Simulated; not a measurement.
# CH₄ClF₂NSi: single points with varied inputs

How do the results and run time of CH₄ClF₂NSi respond when the settings are drawn wide?

Method: the settings change from run to run; program: unnamed code, Gaussian basis.

**1. The molecule**

An earlier PBE0-D4 in a triple-zeta def2 set relaxation fixed the geometry.

SMILES `CN[Si](F)(F)Cl`, 10 atoms, charge 0, spin multiplicity 1.

Atoms are counted from 1 here; the program's logs count them from 0.

Bond lengths: C1–N2 1.449 Å, C1–H7 1.094 Å, C1–H8 1.091 Å, C1–H9 1.093 Å, N2–Si3 1.672 Å, N2–H10 1.007 Å, Si3–F4 1.582 Å, Si3–F5 1.579 Å, Si3–Cl6 2.026 Å. Angles: N2–C1–H7 112.3°, N2–C1–H8 109.7°, N2–C1–H9 111.0°, H7–C1–H8 107.7°, H7–C1–H9 108.6°, H8–C1–H9 107.2°, C1–N2–Si3 126.7°, C1–N2–H10 115.1°, Si3–N2–H10 117.9°, N2–Si3–F4 114.8°, N2–Si3–F5 107.8°, N2–Si3–Cl6 112.1°, F4–Si3–F5 106.3°, F4–Si3–Cl6 105.1°, F5–Si3–Cl6 110.5°.

**2. B3LYP5/aug-cc-pVDZ**

Set apart from the defaults: high accuracy.

The input, in.yaml:

```yaml
crystal:
  periodic: [false, false, false]
  atoms:
    - {symbol: C, position_ang: [-0.342545, -0.594107, -1.254829]}
    - {symbol: N, position_ang: [0.479800, 0.205870, -0.369611]}
    - {symbol: Si, position_ang: [0.241770, 0.449815, 1.267127]}
    - {symbol: F, position_ang: [0.531530, -0.812330, 2.176019]}
    - {symbol: F, position_ang: [1.244807, 1.574702, 1.737263]}
    - {symbol: Cl, position_ang: [-1.668113, 0.979228, 1.689659]}
    - {symbol: H, position_ang: [0.131497, -1.545364, -1.515772]}
    - {symbol: H, position_ang: [-1.294522, -0.818674, -0.770681]}
    - {symbol: H, position_ang: [-0.568856, -0.052018, -2.176513]}
    - {symbol: H, position_ang: [1.327832, 0.561678, -0.779863]}
basis:
  gaussian: {orbitals: aug-cc-pVDZ}
hamiltonian: {xc: {name: B3LYP5}}
accuracy: high
```

Command:

```bash
$ dft run in.yaml --threads 4 --pin off --events-out ev --progress --plain --max-ram 10444MiB
```

Log:

```text
Functional definition: B3LYP5
  name "B3LYP5"
  cite "Stephens, Devlin, Chabalowski & Frisch, J. Phys. Chem. 98, 11623 (1994) doi:10.1021/j100096a001"
  cite "Becke, Phys. Rev. A 38, 3098 (1988) doi:10.1103/PhysRevA.38.3098"
  cite "Lee, Yang & Parr, Phys. Rev. B 37, 785 (1988) doi:10.1103/PhysRevB.37.785"
  cite "Vosko, Wilk & Nusair, Can. J. Phys. 58, 1200 (1980) doi:10.1139/p80-159"
  parameter a0 = 0.2
  parameter ax = 0.72
  parameter ac = 0.81
  exchange = (1 - a0 - ax)*slater_x + ax*b88_x + a0*exact_x
  correlation = (1 - ac)*vwn5_c + ac*lyp_c
3688 factors; integrals over basis functions are off by at most 3.5e-9 eV
mean field evaluation 1: about -28414.9960 eV, gradient 7.7e1 eV
mean field evaluation 2: about -28399.3110 eV, gradient 1.1e2 eV
mean field evaluation 4: about -28426.5084 eV, gradient 6.3e0 eV
mean field evaluation 8: about -28426.7191 eV, gradient 5.1e-1 eV
mean field evaluation 16: about -28426.7197 eV, gradient 1.2e-4 eV
mean field -28426.71965509 eV, -1044.6626790018 hartree, gradient 7.7e-8 eV, S^2 0.000000; 0 other end points of the search recorded, 0 dependent functions left out
reference -28426.71971129 eV, -1044.6626810674 hartree; 33, 33 occupied and 149, 149 virtual orbitals, 3688 factors
Total energy: -28426.71971129 eV, -1044.6626810674 hartree
```

It took 10 s on 4 threads of Arm Neoverse V2, shared host; peak memory 1.1 GiB.

**3. rPW86-PBE/cc-pVTZ-DK**

Options: multiplicity 3, a grid of angular degree 47, rVV10 dispersion.

in.yaml, as its differences from that of step 2:

```diff
@@ -14,4 +14,4 @@
 basis:
-  gaussian: {orbitals: aug-cc-pVDZ}
-hamiltonian: {xc: {name: B3LYP5}}
-accuracy: high
+  gaussian: {orbitals: cc-pVTZ-DK, final_grid: {core_spheres: 20, valence_spheres: 16, degree: 47}}
+magnetization: {spin_polarized: true, initial_magnetization: 2}
+hamiltonian: {xc: {name: rPW86-PBE}, dispersion: rvv10}
```

The command is unchanged.

Log:

```text
Functional definition: rPW86-PBE+rVV10
  name "rPW86-PBE+rVV10"
  cite "Murray, Lee & Langreth, J. Chem. Theory Comput. 5, 2754 (2009) doi:10.1021/ct900365q"
  cite "Perdew, Burke & Ernzerhof, Phys. Rev. Lett. 77, 3865 (1996) doi:10.1103/PhysRevLett.77.3865"
  cite "Vydrov & Van Voorhis, J. Chem. Phys. 133, 244103 (2010) doi:10.1063/1.3521275"
  cite "Sabatini, Gorni & de Gironcoli, Phys. Rev. B 87, 041108(R) (2013) doi:10.1103/PhysRevB.87.041108"
  parent "pbe"
  exchange = rpw86_x
  correlation = pbe_c + rvv10(6.3, 0.0093)
1422 factors; their error is unknown
mean field evaluation 1: about -28489.8648 eV, gradient 7.6e1 eV
mean field evaluation 2: about -28242.1094 eV, gradient 2.0e2 eV
mean field evaluation 4: about -28502.0412 eV, gradient 5.3e1 eV
mean field evaluation 8: about -28517.3594 eV, gradient 3.4e0 eV
mean field evaluation 16: about -28517.3661 eV, gradient 5.2e-2 eV
mean field evaluation 32: about -28510.2592 eV, gradient 2.5e1 eV
mean field -28517.36615460 eV, -1047.9938764166 hartree, gradient 1.6e-5 eV, S^2 2.003267; 3 other end points of the search recorded, 0 dependent functions left out
reference -28517.36627249 eV, -1047.9938807491 hartree; 34, 32 occupied and 210, 212 virtual orbitals, 1422 factors
Total energy: -28517.36627249 eV, -1047.9938807491 hartree
Relativity: scalar
```

Wall time 14 s (4 threads of Arm Neoverse V2, shared host); peak memory 0.62 GiB.

⟨S²⟩ 2.003.

**4. PBE0-DH/aug-cc-pVTZ**

Set apart from the defaults: high accuracy, the search for lower states set to light.

in.yaml, as its differences from that of step 3:

```diff
@@ -14,4 +14,6 @@
 basis:
-  gaussian: {orbitals: cc-pVTZ-DK, final_grid: {core_spheres: 20, valence_spheres: 16, degree: 47}}
-magnetization: {spin_polarized: true, initial_magnetization: 2}
-hamiltonian: {xc: {name: rPW86-PBE}, dispersion: rvv10}
+  gaussian: {orbitals: aug-cc-pVTZ}
+hamiltonian: {xc: {name: PBE0-DH}}
+accuracy: high
+scf: {lower_state_search: light}
+output: {forces: true}
```

Same command.

Log:

```text
Functional definition: PBE0-DH
  name "PBE0-DH"
  cite "Brémond & Adamo, J. Chem. Phys. 135, 024106 (2011) doi:10.1063/1.3604569"
  cite "Perdew, Burke & Ernzerhof, Phys. Rev. Lett. 77, 3865 (1996) doi:10.1103/PhysRevLett.77.3865"
  parameter a = 1/2
  parameter c = 1/8
  exchange = (1 - a)*pbe_x + a*exact_x
  correlation = (1 - c)*pbe_c + c*(mp2_os + mp2_ss)
5731 factors; integrals over basis functions are off by at most 3.6e-9 eV
mean field evaluation 1: about -28408.3482 eV, gradient 6.2e1 eV
mean field evaluation 2: about -28408.4712 eV, gradient 6.2e1 eV
mean field evaluation 4: about -28414.9647 eV, gradient 3.9e0 eV
mean field evaluation 8: about -28414.9995 eV, gradient 3.7e-1 eV
mean field evaluation 16: about -28414.9998 eV, gradient 1.4e-4 eV
mean field -28414.99975749 eV, -1044.2319807091 hartree, gradient 5.1e-8 eV, S^2 0.000000; 0 other end points of the search recorded, 0 dependent functions left out
14 core orbitals not correlated: weight in the atoms' cores, before any rotation towards them, 1.000 or more for the frozen orbitals, at most 0.000 for the correlated occupied ones
reference -28414.99976114 eV, -1044.2319808432 hartree; 19, 19 occupied and 343, 343 virtual orbitals, 5731 factors
second order -39.70343948 eV of doubles, -0.00000000 eV of singles
the calculation of the forces begins
Total energy: -28419.96269107 eV, -1044.4143651543 hartree
Atom 0 at    -0.342545    -0.594107    -1.254829 Å, force    -0.043058    -0.040946    -0.049290 eV/Å
Atom 1 at     0.479800     0.205870    -0.369611 Å, force     0.100379     0.002600    -0.156344 eV/Å
Atom 2 at     0.241770     0.449815     1.267127 Å, force     0.015044     0.002581    -0.040339 eV/Å
Atom 3 at     0.531530    -0.812330     2.176019 Å, force    -0.001928     0.001450     0.010931 eV/Å
Atom 4 at     1.244807     1.574702     1.737263 Å, force    -0.005208    -0.001697     0.016209 eV/Å
Atom 5 at    -1.668113     0.979228     1.689659 Å, force    -0.006541     0.000393     0.010579 eV/Å
Atom 6 at     0.131497    -1.545364    -1.515772 Å, force    -0.063437     0.146257     0.043990 eV/Å
Atom 7 at    -1.294522    -0.818674    -0.770681 Å, force     0.125678     0.032209    -0.056661 eV/Å
Atom 8 at    -0.568856    -0.052018    -2.176513 Å, force     0.039793    -0.074347     0.138775 eV/Å
Atom 9 at     1.327832     0.561678    -0.779863 Å, force    -0.160723    -0.068499     0.082149 eV/Å
Dipole moment:     0.039707    -0.110020    -0.590984 e Å
```

It took 2.5 min on 4 threads of Arm Neoverse V2, shared host; peak memory 5.1 GiB.

Largest force 0.193 eV/Å, dipole 2.89 D.

**5. r2SCANh/6-31G**

Options: D4 dispersion.

in.yaml, as its differences from that of step 4:

```diff
@@ -14,6 +14,4 @@
 basis:
-  gaussian: {orbitals: aug-cc-pVTZ}
-hamiltonian: {xc: {name: PBE0-DH}}
-accuracy: high
-scf: {lower_state_search: light}
+  gaussian: {orbitals: 6-31G}
+hamiltonian: {xc: {name: r2SCANh}, dispersion: d4}
 output: {forces: true}
```

Same command.

Log:

```text
Functional definition: r2SCANh
  name "r2SCANh"
  cite "Bursch, Neugebauer, Ehlert & Grimme, J. Chem. Phys. 156, 134105 (2022) doi:10.1063/5.0086040"
  cite "Furness, Kaplan, Ning, Perdew & Sun, J. Phys. Chem. Lett. 11, 8208 (2020) doi:10.1021/acs.jpclett.0c02405"
  cite "Furness, Kaplan, Ning, Perdew & Sun, J. Phys. Chem. Lett. 11, 9248 (2020) doi:10.1021/acs.jpclett.0c03077"
  parent r2scan
  parameter a = 0.1
  parameter k0 = 0.174
  parameter k1 = 0.065
  parameter a1 = 4.9479
  exchange = (1 - a)*r2scan_x(k0 = k0, k1 = k1, a1 = a1) + a*exact_x
  correlation = r2scan_c
817 factors; integrals over basis functions are off by at most 2.0e-4 eV
mean field evaluation 1: about -28412.7434 eV, gradient 6.2e1 eV
mean field evaluation 2: about -28405.9959 eV, gradient 8.4e1 eV
mean field evaluation 4: about -28420.1341 eV, gradient 2.8e0 eV
mean field evaluation 8: about -28420.2236 eV, gradient 1.3e-1 eV
mean field evaluation 16: about -28420.2237 eV, gradient 1.8e-5 eV
mean field -28420.22366737 eV, -1044.4239558564 hartree, gradient 1.8e-5 eV, S^2 0.000000; 0 other end points of the search recorded, 0 dependent functions left out
the calculation of the forces begins
reference -28420.22367652 eV, -1044.4239561926 hartree; 33, 33 occupied and 37, 37 virtual orbitals, 817 factors
Total energy: -28420.28971502 eV, -1044.4263830627 hartree
Atom 0 at    -0.342545    -0.594107    -1.254829 Å, force    -0.341220    -0.237139    -0.328107 eV/Å
Atom 1 at     0.479800     0.205870    -0.369611 Å, force     0.506494    -0.013629    -1.010324 eV/Å
Atom 2 at     0.241770     0.449815     1.267127 Å, force    -1.093683    -0.124743    -2.226191 eV/Å
Atom 3 at     0.531530    -0.812330     2.176019 Å, force     0.676944    -2.830984     2.109162 eV/Å
Atom 4 at     1.244807     1.574702     1.737263 Å, force     2.333727     2.552860     1.041865 eV/Å
Atom 5 at    -1.668113     0.979228     1.689659 Å, force    -2.178165     0.574885     0.480604 eV/Å
Atom 6 at     0.131497    -1.545364    -1.515772 Å, force     0.042509    -0.020589     0.024386 eV/Å
Atom 7 at    -1.294522    -0.818674    -0.770681 Å, force    -0.064885    -0.014967     0.002707 eV/Å
Atom 8 at    -0.568856    -0.052018    -2.176513 Å, force     0.002159     0.035530    -0.006311 eV/Å
Atom 9 at     1.327832     0.561678    -0.779863 Å, force     0.116120     0.078777    -0.087792 eV/Å
Dipole moment:     0.109294    -0.170667    -0.766680 e Å
```

It took 2 s on 4 threads of Arm Neoverse V2, shared host.

Largest force 3.612 eV/Å, dipole 3.81 D.

**6. B3LYP5/ANO-RCC-VTZP**

Options: multiplicity 3, atoms shaken by 0.08 Å, the search for lower states set to off.

The input, in.yaml:

```yaml
crystal:
  periodic: [false, false, false]
  atoms:
    - {symbol: C, position_ang: [-0.328484, -0.489365, -1.230858]}
    - {symbol: N, position_ang: [0.525621, 0.268920, -0.534445]}
    - {symbol: Si, position_ang: [0.227750, 0.507708, 1.156566]}
    - {symbol: F, position_ang: [0.458562, -0.627045, 2.291386]}
    - {symbol: F, position_ang: [1.307015, 1.479068, 1.826017]}
    - {symbol: Cl, position_ang: [-1.673134, 0.999568, 1.722822]}
    - {symbol: H, position_ang: [0.249625, -1.508598, -1.433239]}
    - {symbol: H, position_ang: [-1.256192, -0.658298, -0.796750]}
    - {symbol: H, position_ang: [-0.698951, 0.016226, -2.133917]}
    - {symbol: H, position_ang: [1.286275, 0.624132, -0.737431]}
basis:
  gaussian: {orbitals: ANO-RCC-VTZP}
magnetization: {spin_polarized: true, initial_magnetization: 2}
hamiltonian: {xc: {name: B3LYP5}}
scf: {lower_state_search: off}
```

Launched as before.

Log:

```text
Functional definition: B3LYP5
  name "B3LYP5"
  cite "Stephens, Devlin, Chabalowski & Frisch, J. Phys. Chem. 98, 11623 (1994) doi:10.1021/j100096a001"
  cite "Becke, Phys. Rev. A 38, 3098 (1988) doi:10.1103/PhysRevA.38.3098"
  cite "Lee, Yang & Parr, Phys. Rev. B 37, 785 (1988) doi:10.1103/PhysRevB.37.785"
  cite "Vosko, Wilk & Nusair, Can. J. Phys. 58, 1200 (1980) doi:10.1139/p80-159"
  parameter a0 = 0.2
  parameter ax = 0.72
  parameter ac = 0.81
  exchange = (1 - a0 - ax)*slater_x + ax*b88_x + a0*exact_x
  correlation = (1 - ac)*vwn5_c + ac*lyp_c
these checks for a lower state are left out or cut short: stability, starts, cluster_reference, orbital_swaps, neighbouring_geometries, increment
1807 factors; their error is unknown
mean field evaluation 1: about -28466.0174 eV, gradient 6.5e1 eV
mean field evaluation 2: about -28399.4503 eV, gradient 1.3e2 eV
mean field evaluation 4: about -28478.1393 eV, gradient 3.4e1 eV
mean field evaluation 8: about -28484.5810 eV, gradient 2.2e0 eV
mean field evaluation 16: about -28484.7201 eV, gradient 8.6e-3 eV
mean field -28484.72005484 eV, -1046.7941543787 hartree, gradient 3.5e-6 eV, S^2 2.004773; 0 other end points of the search recorded, 0 dependent functions left out
reference -28484.72033390 eV, -1046.7941646340 hartree; 34, 32 occupied and 210, 212 virtual orbitals, 1807 factors
Total energy: -28484.72033390 eV, -1046.7941646340 hartree
Relativity: scalar
Checks for a lower state left out: stability, starts, cluster_reference, orbital_swaps, neighbouring_geometries, increment
```

Run time: 10 s. Hardware: 4 threads of Arm Neoverse V2, shared host; peak memory 1.1 GiB.

⟨S²⟩ 2.005.

[end of part 1 of 2]
